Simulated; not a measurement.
# BH₆NOSiZn: a spread of methods and bases, part 2 of 2

Gaussian basis; the settings change from run to run.

**6. revPBE/6-31G**

This run has D3(BJ) with three-body dispersion, relativity set to scalar, high accuracy.

The input, in.yaml:

```yaml
crystal:
  periodic: [false, false, false]
  atoms:
    - {symbol: O, position_ang: [-2.972068, 0.788367, 0.831810]}
    - {symbol: Zn, position_ang: [-1.385901, 0.860292, 0.040672]}
    - {symbol: N, position_ang: [0.140841, 1.228169, -0.931329]}
    - {symbol: B, position_ang: [1.254222, 0.401043, -0.867333]}
    - {symbol: Si, position_ang: [1.028854, -1.189891, 0.358238]}
    - {symbol: H, position_ang: [-3.091651, 0.037832, 1.416107]}
    - {symbol: H, position_ang: [0.190805, 2.042288, -1.528870]}
    - {symbol: H, position_ang: [2.248181, 0.639439, -1.498622]}
    - {symbol: H, position_ang: [1.053920, -2.533870, -0.284134]}
    - {symbol: H, position_ang: [1.915561, -1.241078, 1.554336]}
    - {symbol: H, position_ang: [-0.382743, -1.032581, 0.909125]}
basis:
  gaussian: {orbitals: 6-31G}
hamiltonian: {xc: {name: revPBE}, dispersion: d3bjatm, pseudopotentials: {relativity: scalar}}
accuracy: high
output: {forces: true}
```

Started as:

```sh
$ dft run in.yaml --threads 4 --pin off --events-out ev --progress --plain --max-ram 10444MiB
```

Output, cut to the lines that bear on the results:

```text
Functional definition: revPBE
  name "revPBE"
  cite "Zhang & Yang, Phys. Rev. Lett. 80, 890 (1998) doi:10.1103/PhysRevLett.80.890"
  cite "Perdew, Burke & Ernzerhof, Phys. Rev. Lett. 77, 3865 (1996) doi:10.1103/PhysRevLett.77.3865"
[...]
1916 factors; integrals over basis functions are off by at most 6.1e-9 eV
[...]
mean field -60970.35597914 eV, -2240.6192550419 hartree, gradient 3.2e-8 eV, S^2 0.000000; 0 other end points of the search recorded, 0 dependent functions left out
[...]
reference -60970.35598520 eV, -2240.6192552643 hartree; 35, 35 occupied and 46, 46 virtual orbitals, 1916 factors
Total energy: -60970.93534645 eV, -2240.6405463979 hartree
Relativity: scalar
Atom 0 at    -2.972068     0.788367     0.831810 Å, force     0.378883     0.868186    -0.788224 eV/Å
Atom 1 at    -1.385901     0.860292     0.040672 Å, force     0.236928     0.196729    -0.249489 eV/Å
Atom 2 at     0.140841     1.228169    -0.931329 Å, force    -0.933900     0.124610     0.347890 eV/Å
Atom 3 at     1.254222     0.401043    -0.867333 Å, force     0.539827    -0.420124     0.044600 eV/Å
Atom 4 at     1.028854    -1.189891     0.358238 Å, force     0.206408     0.140702    -0.193870 eV/Å
Atom 5 at    -3.091651     0.037832     1.416107 Å, force    -0.391367    -0.964054     0.861624 eV/Å
Atom 6 at     0.190805     2.042288    -1.528870 Å, force    -0.073028     0.520633    -0.332558 eV/Å
Atom 7 at     2.248181     0.639439    -1.498622 Å, force     0.134085    -0.009494    -0.056414 eV/Å
Atom 8 at     1.053920    -2.533870    -0.284134 Å, force    -0.000584    -0.446466    -0.186733 eV/Å
Atom 9 at     1.915561    -1.241078     1.554336 Å, force     0.273353    -0.035408     0.397538 eV/Å
Atom 10 at    -0.382743    -1.032581     0.909125 Å, force    -0.370606     0.024687     0.155637 eV/Å
Dipole moment:     0.082627     0.028574    -0.058997 e Å
```

It took 7 s on 4 threads of Arm Neoverse N1, shared host; peak memory 0.25 GiB.

Largest force 1.351 eV/Å, dipole 0.51 D.

**7. RPBE/def2-SVP**

This run has D4 dispersion, high accuracy.

Changes to in.yaml since step 6:

```diff
@@ -15,5 +15,4 @@
 basis:
-  gaussian: {orbitals: 6-31G}
-hamiltonian: {xc: {name: revPBE}, dispersion: d3bjatm, pseudopotentials: {relativity: scalar}}
+  gaussian: {orbitals: def2-SVP}
+hamiltonian: {xc: {name: RPBE}, dispersion: d4}
 accuracy: high
-output: {forces: true}
```

Launched as before.

Output:

```text
Functional definition: RPBE
  name "RPBE"
  cite "Hammer, Hansen & Nørskov, Phys. Rev. B 59, 7413 (1999) doi:10.1103/PhysRevB.59.7413"
  cite "Perdew, Burke & Ernzerhof, Phys. Rev. Lett. 77, 3865 (1996) doi:10.1103/PhysRevLett.77.3865"
  parameter kappa = 0.804
  parameter beta = 0.06672455060314922
  exchange = rpbe_x(kappa = kappa, mu = beta*pi^2/3)
  correlation = pbe_c(beta = beta)
2695 factors; integrals over basis functions are off by at most 1.3e-8 eV
mean field evaluation 1: about -60576.9377 eV, gradient 9.7e1 eV
mean field evaluation 2: about -60456.2665 eV, gradient 2.3e2 eV
mean field evaluation 4: about -60592.8890 eV, gradient 2.8e1 eV
mean field evaluation 8: about -60594.2737 eV, gradient 3.4e-1 eV
mean field evaluation 16: about -60594.2697 eV, gradient 6.7e-5 eV
mean field -60594.26973119 eV, -2226.7983403501 hartree, gradient 2.2e-8 eV, S^2 0.000000; 0 other end points of the search recorded, 0 dependent functions left out
reference -60594.26973619 eV, -2226.7983405337 hartree; 35, 35 occupied and 86, 86 virtual orbitals, 2695 factors
Total energy: -60595.08938824 eV, -2226.8284621911 hartree
```

Run time: 6.5 s. Hardware: 4 threads of Arm Neoverse N1, shared host; peak memory 0.4 GiB.

**8. BHLYP/def2-SVPD**

This run has unrestricted orbitals, coordinates scaled by 0.96.

The input, in.yaml:

```yaml
crystal:
  periodic: [false, false, false]
  atoms:
    - {symbol: O, position_ang: [-2.853186, 0.756832, 0.798538]}
    - {symbol: Zn, position_ang: [-1.330465, 0.825880, 0.039045]}
    - {symbol: N, position_ang: [0.135207, 1.179043, -0.894076]}
    - {symbol: B, position_ang: [1.204054, 0.385001, -0.832640]}
    - {symbol: Si, position_ang: [0.987700, -1.142295, 0.343909]}
    - {symbol: H, position_ang: [-2.967985, 0.036318, 1.359463]}
    - {symbol: H, position_ang: [0.183173, 1.960596, -1.467715]}
    - {symbol: H, position_ang: [2.158254, 0.613861, -1.438677]}
    - {symbol: H, position_ang: [1.011763, -2.432515, -0.272769]}
    - {symbol: H, position_ang: [1.838938, -1.191435, 1.492162]}
    - {symbol: H, position_ang: [-0.367434, -0.991277, 0.872760]}
basis:
  gaussian: {orbitals: def2-SVPD}
magnetization: {spin_polarized: true, initial_magnetization: 0}
hamiltonian: {xc: {name: BHLYP}}
output: {forces: true}
```

Same command.

Output, cut to the lines that bear on the results:

```text
Functional definition: BHLYP
  name "BHLYP"
  cite "Becke, J. Chem. Phys. 98, 1372 (1993) doi:10.1063/1.464304"
  cite "Becke, Phys. Rev. A 38, 3098 (1988) doi:10.1103/PhysRevA.38.3098"
  cite "Lee, Yang & Parr, Phys. Rev. B 37, 785 (1988) doi:10.1103/PhysRevB.37.785"
[...]
1633 factors; integrals over basis functions are off by at most 9.7e-4 eV
[...]
mean field -60594.07955606 eV, -2226.7913515430 hartree, gradient 4.6e-5 eV, S^2 0.000000; 0 other end points of the search recorded, 0 dependent functions left out
[...]
reference -60594.07977406 eV, -2226.7913595544 hartree; 35, 35 occupied and 134, 134 virtual orbitals, 1633 factors
Total energy: -60594.07977406 eV, -2226.7913595544 hartree
Atom 0 at    -2.853186     0.756832     0.798538 Å, force    -1.573566     1.224727    -0.127886 eV/Å
Atom 1 at    -1.330465     0.825880     0.039045 Å, force     0.210592     0.020207    -0.112325 eV/Å
Atom 2 at     0.135207     1.179043    -0.894076 Å, force    -0.846722     0.725472    -0.117216 eV/Å
Atom 3 at     1.204054     0.385001    -0.832640 Å, force     1.446708    -0.921963    -0.024127 eV/Å
Atom 4 at     0.987700    -1.142295     0.343909 Å, force     0.238648    -0.324966     0.119435 eV/Å
Atom 5 at    -2.967985     0.036318     1.359463 Å, force    -0.575671    -1.480326     1.311211 eV/Å
Atom 6 at     0.183173     1.960596    -1.467715 Å, force     0.126356     1.563190    -1.160869 eV/Å
Atom 7 at     2.158254     0.613861    -1.438677 Å, force     1.129569     0.252698    -0.705180 eV/Å
Atom 8 at     1.011763    -2.432515    -0.272769 Å, force     0.018189    -1.065864    -0.496286 eV/Å
Atom 9 at     1.838938    -1.191435     1.492162 Å, force     0.694705    -0.050579     0.947232 eV/Å
Atom 10 at    -0.367434    -0.991277     0.872760 Å, force    -0.868807     0.057403     0.366011 eV/Å
Dipole moment:     0.168285     0.018747    -0.091897 e Å
```

Run time: 11 s. Hardware: 4 threads of Arm Neoverse N1, shared host; peak memory 0.69 GiB.

Largest force 2.060 eV/Å, dipole 0.93 D, ⟨S²⟩ 0.000.

**9. wPBEh/def2-TZVPP**

Options: multiplicity 3.

The input, in.yaml:

```yaml
crystal:
  periodic: [false, false, false]
  atoms:
    - {symbol: O, position_ang: [-2.972068, 0.788367, 0.831810]}
    - {symbol: Zn, position_ang: [-1.385901, 0.860292, 0.040672]}
    - {symbol: N, position_ang: [0.140841, 1.228169, -0.931329]}
    - {symbol: B, position_ang: [1.254222, 0.401043, -0.867333]}
    - {symbol: Si, position_ang: [1.028854, -1.189891, 0.358238]}
    - {symbol: H, position_ang: [-3.091651, 0.037832, 1.416107]}
    - {symbol: H, position_ang: [0.190805, 2.042288, -1.528870]}
    - {symbol: H, position_ang: [2.248181, 0.639439, -1.498622]}
    - {symbol: H, position_ang: [1.053920, -2.533870, -0.284134]}
    - {symbol: H, position_ang: [1.915561, -1.241078, 1.554336]}
    - {symbol: H, position_ang: [-0.382743, -1.032581, 0.909125]}
basis:
  gaussian: {orbitals: def2-TZVPP}
magnetization: {spin_polarized: true, initial_magnetization: 2}
hamiltonian: {xc: {name: wPBEh}}
output: {forces: true}
```

Launched as before.

Output, cut to the lines that bear on the results:

```text
Functional definition: wPBEh
  name "wPBEh"
  cite "Heyd, Scuseria & Ernzerhof, J. Chem. Phys. 118, 8207 (2003) doi:10.1063/1.1564060"
  cite "Krukau, Vydrov, Izmaylov & Scuseria, J. Chem. Phys. 125, 224106 (2006) doi:10.1063/1.2404663"
  cite "Heyd & Scuseria, J. Chem. Phys. 120, 7274 (2004) doi:10.1063/1.1668634"
  cite "Ernzerhof & Perdew, J. Chem. Phys. 109, 3313 (1998) doi:10.1063/1.476928"
  cite "Perdew, Burke & Ernzerhof, Phys. Rev. Lett. 77, 3865 (1996) doi:10.1103/PhysRevLett.77.3865"
  parent pbe
[...]
1704 factors; their error is unknown
123 factors; integrals over basis functions are off by at most 5.8e-7 eV
[...]
mean field -60593.09533210 eV, -2226.7551819796 hartree, gradient 9.8e-6 eV, S^2 2.006033; 4 other end points of the search recorded, 0 dependent functions left out
[...]
Atom 1 at    -1.385901     0.860292     0.040672 Å, force     0.162591     0.310650    -0.291396 eV/Å
Atom 2 at     0.140841     1.228169    -0.931329 Å, force    -1.144788     0.359766     0.284233 eV/Å
Atom 3 at     1.254222     0.401043    -0.867333 Å, force    -0.120397     0.782622    -0.492078 eV/Å
Atom 4 at     1.028854    -1.189891     0.358238 Å, force     0.088129    -0.596492     0.373850 eV/Å
Atom 5 at    -3.091651     0.037832     1.416107 Å, force    -0.017198     0.091216    -0.056297 eV/Å
Atom 6 at     0.190805     2.042288    -1.528870 Å, force    -0.190337    -0.014844     0.092310 eV/Å
Atom 7 at     2.248181     0.639439    -1.498622 Å, force     0.698628    -0.903273     0.315141 eV/Å
Atom 8 at     1.053920    -2.533870    -0.284134 Å, force     0.127036    -0.121890    -0.097191 eV/Å
Atom 9 at     1.915561    -1.241078     1.554336 Å, force     0.197097    -0.017571     0.043347 eV/Å
Atom 10 at    -0.382743    -1.032581     0.909125 Å, force     0.222942     0.246685    -0.278596 eV/Å
Dipole moment:     0.119458    -0.135029     0.039069 e Å
```

Run time: 47 s. Hardware: 4 threads of Arm Neoverse N1, shared host; peak memory 1.4 GiB.

Largest force 1.233 eV/Å, dipole 0.89 D, ⟨S²⟩ 2.006.

**10. B3LYP/aug-pcseg-2**

Set apart from the defaults: charge -1, multiplicity 2, atoms shaken by 0.15 Å, D3(BJ) with three-body dispersion, the search for lower states set to light.

The input, in.yaml:

```yaml
crystal:
  periodic: [false, false, false]
  atoms:
    - {symbol: O, position_ang: [-3.291242, 0.749284, 0.689885]}
    - {symbol: Zn, position_ang: [-1.419299, 0.783475, 0.032765]}
    - {symbol: N, position_ang: [-0.019014, 1.158690, -0.720401]}
    - {symbol: B, position_ang: [1.028398, 0.622471, -1.092244]}
    - {symbol: Si, position_ang: [0.872637, -1.263405, 0.404872]}
    - {symbol: H, position_ang: [-3.127446, 0.067528, 1.310601]}
    - {symbol: H, position_ang: [0.187759, 1.945761, -1.451240]}
    - {symbol: H, position_ang: [2.492315, 0.526659, -1.244269]}
    - {symbol: H, position_ang: [1.131274, -2.927343, -0.151289]}
    - {symbol: H, position_ang: [1.792236, -1.492280, 1.584583]}
    - {symbol: H, position_ang: [-0.480898, -0.917451, 0.804975]}
basis:
  gaussian: {orbitals: aug-pcseg-2}
total_charge: -1
magnetization: {spin_polarized: true, initial_magnetization: 1}
hamiltonian: {xc: {name: B3LYP}, dispersion: d3bjatm}
scf: {lower_state_search: light}
```

Same command.

Output, cut to the lines that bear on the results:

```text
Functional definition: B3LYP
  name "B3LYP"
  cite "Stephens, Devlin, Chabalowski & Frisch, J. Phys. Chem. 98, 11623 (1994) doi:10.1021/j100096a001"
  cite "Becke, Phys. Rev. A 38, 3098 (1988) doi:10.1103/PhysRevA.38.3098"
  cite "Lee, Yang & Parr, Phys. Rev. B 37, 785 (1988) doi:10.1103/PhysRevB.37.785"
  cite "Vosko, Wilk & Nusair, Can. J. Phys. 58, 1200 (1980) doi:10.1139/p80-159"
[...]
1874 factors; their error is unknown
[...]
mean field -60610.81821309 eV, -2227.4064858430 hartree, gradient 3.2e-5 eV, S^2 0.751619; 10 other end points of the search recorded, 0 dependent functions left out
reference -60610.81849257 eV, -2227.4064961137 hartree; 36, 35 occupied and 371, 372 virtual orbitals, 1874 factors
Total energy: -60611.32095446 eV, -2227.4249612475 hartree
```

It took 2.2 min on 4 threads of Arm Neoverse N1, shared host; peak memory 3 GiB.

⟨S²⟩ 0.752.

**11. The runs in one table**

```tsv
level	charge	multiplicity	geometry	functions	energy (eV)	time
CAM-B3LYP/cc-pVTZ	0	1	relaxed	276	-60990.014	14 s
wB97X-V/def2-SVPD	0	1	relaxed	169	-60590.889	2.7 min
r2SCAN0/cc-pVTZ-DK	0	3	shaken	276	-61068.756	53 s
B2PLYP/cc-pVDZ	1	2	shaken, point charge	133	-60584.704	29 s
revPBE/6-31G	0	1	relaxed	81	-60970.935	7 s
RPBE/def2-SVP	0	1	relaxed	121	-60595.089	6.5 s
BHLYP/def2-SVPD	0	1	scaled	169	-60594.080	11 s
wPBEh/def2-TZVPP	0	3	relaxed	283	-60593.095	47 s
B3LYP/aug-pcseg-2	-1	2	shaken	407	-60611.321	2.2 min
```

**12. Summary of results**

What follows sums up all 2 parts.

| quantity | value |
| --- | --- |
| runs | 9 |
| quickest | RPBE/def2-SVP, 6.5 s |
| slowest | wB97X-V/def2-SVPD, 2.7 min |
| spread of total energies, same state and geometry | 399.1 eV |
| dipole, same state and geometry | 0.51 to 0.92 D |

**Reading.** Run time spans a factor of 25, from RPBE/def2-SVP to wB97X-V/def2-SVPD. The jobs differ in tasks and options as well as level. Total energies at one charge and spin differ by 399 eV between levels, so only differences within one level mean anything. Some of these runs are scalar-relativistic and others not, which shifts the totals of all-electron atoms past neon by several eV an atom and more; core potentials, where a basis has them, take the core out of the total altogether. At the PBE0-D4/def2-TZVP geometry and in the same state, the sound runs without point charges leave forces up to 1.35 eV/Å (revPBE/6-31G), against 2.1 eV/Å where the atoms were moved. At that geometry and state the dipole changes by 81 % between the lowest and highest value.
